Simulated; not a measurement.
# Ionisation of Hg: one atom, several choices of functional

How much does the choice of functional matter for taking an electron from Hg? Both Hg ([Hg]) and Hg⁺ ([Xe] 4f14 5d10 6s1) are run for each choice.

Program: a radial shooting solver on a logarithmic mesh, Libxc functionals. Level of theory: Dirac Kohn-Sham, spin-unpolarised, spherical densities, finite nucleus. These are calculated values, not measurements, unless marked.

## 1. The atom as given

```
element       : mercury (Z = 80)
charge        : 0
electrons     : 80
configuration : [Hg]
ion           : Hg⁺, [Xe] 4f14 5d10 6s1
choices       : LDA (Slater exchange, Perdew-Wang correlation); HCTH/407; B86b exchange with PBE correlation; LDA (Slater exchange, Perdew-Zunger correlation); exchange-only LDA; BP86
```

The outer shells:

Hg
```
[Xe] core
4f [↑↓][↑↓][↑↓][↑↓][↑↓][↑↓][↑↓]
5d [↑↓][↑↓][↑↓][↑↓][↑↓]
6s [↑↓]
```

Hg⁺
```
[Xe] core
4f [↑↓][↑↓][↑↓][↑↓][↑↓][↑↓][↑↓]
5d [↑↓][↑↓][↑↓][↑↓][↑↓]
6s [↑ ]
```

## 2. LDA (Slater exchange, Perdew-Wang correlation): Hg

The run's settings:

```text
Z 80
configuration [Hg]
relativity Dirac
functional lda,pw
spin unpolarised
j_filling energy
nucleus finite rms 5.4648 fm
c 137.035999084
```

## 3. LDA (Slater exchange, Perdew-Wang correlation): Hg⁺

Settings, as their differences from step 2:

```diff
@@ -1,3 +1,3 @@
 Z 80
-configuration [Hg]
+configuration [Xe] 4f14 5d10 6s1
 relativity Dirac
```

## 4. HCTH/407: Hg

The run's settings:

```text
Z 80
configuration [Hg]
relativity Dirac
functional hcth_407
spin unpolarised
j_filling energy
nucleus finite rms 5.4648 fm
c 137.035999084
```

## 5. HCTH/407: Hg⁺

Settings, as their differences from step 4:

```diff
@@ -1,3 +1,3 @@
 Z 80
-configuration [Hg]
+configuration [Xe] 4f14 5d10 6s1
 relativity Dirac
```

## 6. B86b exchange with PBE correlation: Hg

The run's settings:

```text
Z 80
configuration [Hg]
relativity Dirac
functional b86_mgc,pbe
spin unpolarised
j_filling energy
nucleus finite rms 5.4648 fm
c 137.035999084
```

## 7. B86b exchange with PBE correlation: Hg⁺

Settings, as their differences from step 6:

```diff
@@ -1,3 +1,3 @@
 Z 80
-configuration [Hg]
+configuration [Xe] 4f14 5d10 6s1
 relativity Dirac
```

## 8. LDA (Slater exchange, Perdew-Zunger correlation): Hg

The run's settings:

```text
Z 80
configuration [Hg]
relativity Dirac
functional lda,pz
spin unpolarised
j_filling energy
nucleus finite rms 5.4648 fm
c 137.035999084
```

## 9. LDA (Slater exchange, Perdew-Zunger correlation): Hg⁺

Settings, as their differences from step 8:

```diff
@@ -1,3 +1,3 @@
 Z 80
-configuration [Hg]
+configuration [Xe] 4f14 5d10 6s1
 relativity Dirac
```

## 10. exchange-only LDA: Hg

The run's settings:

```text
Z 80
configuration [Hg]
relativity Dirac
functional lda,
spin unpolarised
j_filling energy
nucleus finite rms 5.4648 fm
c 137.035999084
```

## 11. exchange-only LDA: Hg⁺

Settings, as their differences from step 10:

```diff
@@ -1,3 +1,3 @@
 Z 80
-configuration [Hg]
+configuration [Xe] 4f14 5d10 6s1
 relativity Dirac
```

## 12. BP86: Hg

The run's settings:

```text
Z 80
configuration [Hg]
relativity Dirac
functional b88,p86
spin unpolarised
j_filling energy
nucleus finite rms 5.4648 fm
c 137.035999084
```

## 13. BP86: Hg⁺

Settings, as their differences from step 12:

```diff
@@ -1,3 +1,3 @@
 Z 80
-configuration [Hg]
+configuration [Xe] 4f14 5d10 6s1
 relativity Dirac
```

**Question.** What will these runs give? Wanted: for each run, functional; E(Hg); Δ-SCF; −ε(HOMO); <r> HOMO; error.

**Answer**, as computed:

| functional | E(Hg) (hartree) | Δ-SCF (eV) | −ε(HOMO) (eV) | <r> HOMO (bohr) | error (eV) |
| --- | --- | --- | --- | --- | --- |
| LDA (Slater exchange, Perdew-Wang correlation) | -19646.5858 | 11.045 | 7.133 | 2.680 | +0.61 |
| HCTH/407 | -19668.5155 | 10.717 | 6.857 | 2.710 | +0.28 |
| B86b exchange with PBE correlation | -19658.7520 | 10.720 | 6.846 | 2.696 | +0.28 |
| LDA (Slater exchange, Perdew-Zunger correlation) | -19646.5935 | 11.051 | 7.139 | 2.680 | +0.61 |
| exchange-only LDA | -19638.2029 | 9.900 | 6.036 | 2.726 | -0.54 |
| BP86 | -19659.6183 | 10.877 | 7.002 | 2.685 | +0.44 |

What this shows: The NIST Atomic Spectra Database lists 10.438 eV (measured). The smallest miss is that of HCTH/407 (+0.28 eV), the largest that of LDA (Slater exchange, Perdew-Zunger correlation) (+0.61 eV). The ionisation energies span 1.15 eV, the total energies of Hg 825 eV: most of the change in the total cancels in the difference. Spin polarisation and multiplet splitting are left out, so open shells lie too high by an amount that depends on their filling.

**Sources of the measured values.**

From NIST Atomic Spectra Database: ionisation energy of Hg 10.4375 eV.

Cost: 12 timed runs behind this took 0.12 to 0.14 s of wall time each (median 0.13 s), on one thread (processor not recorded).
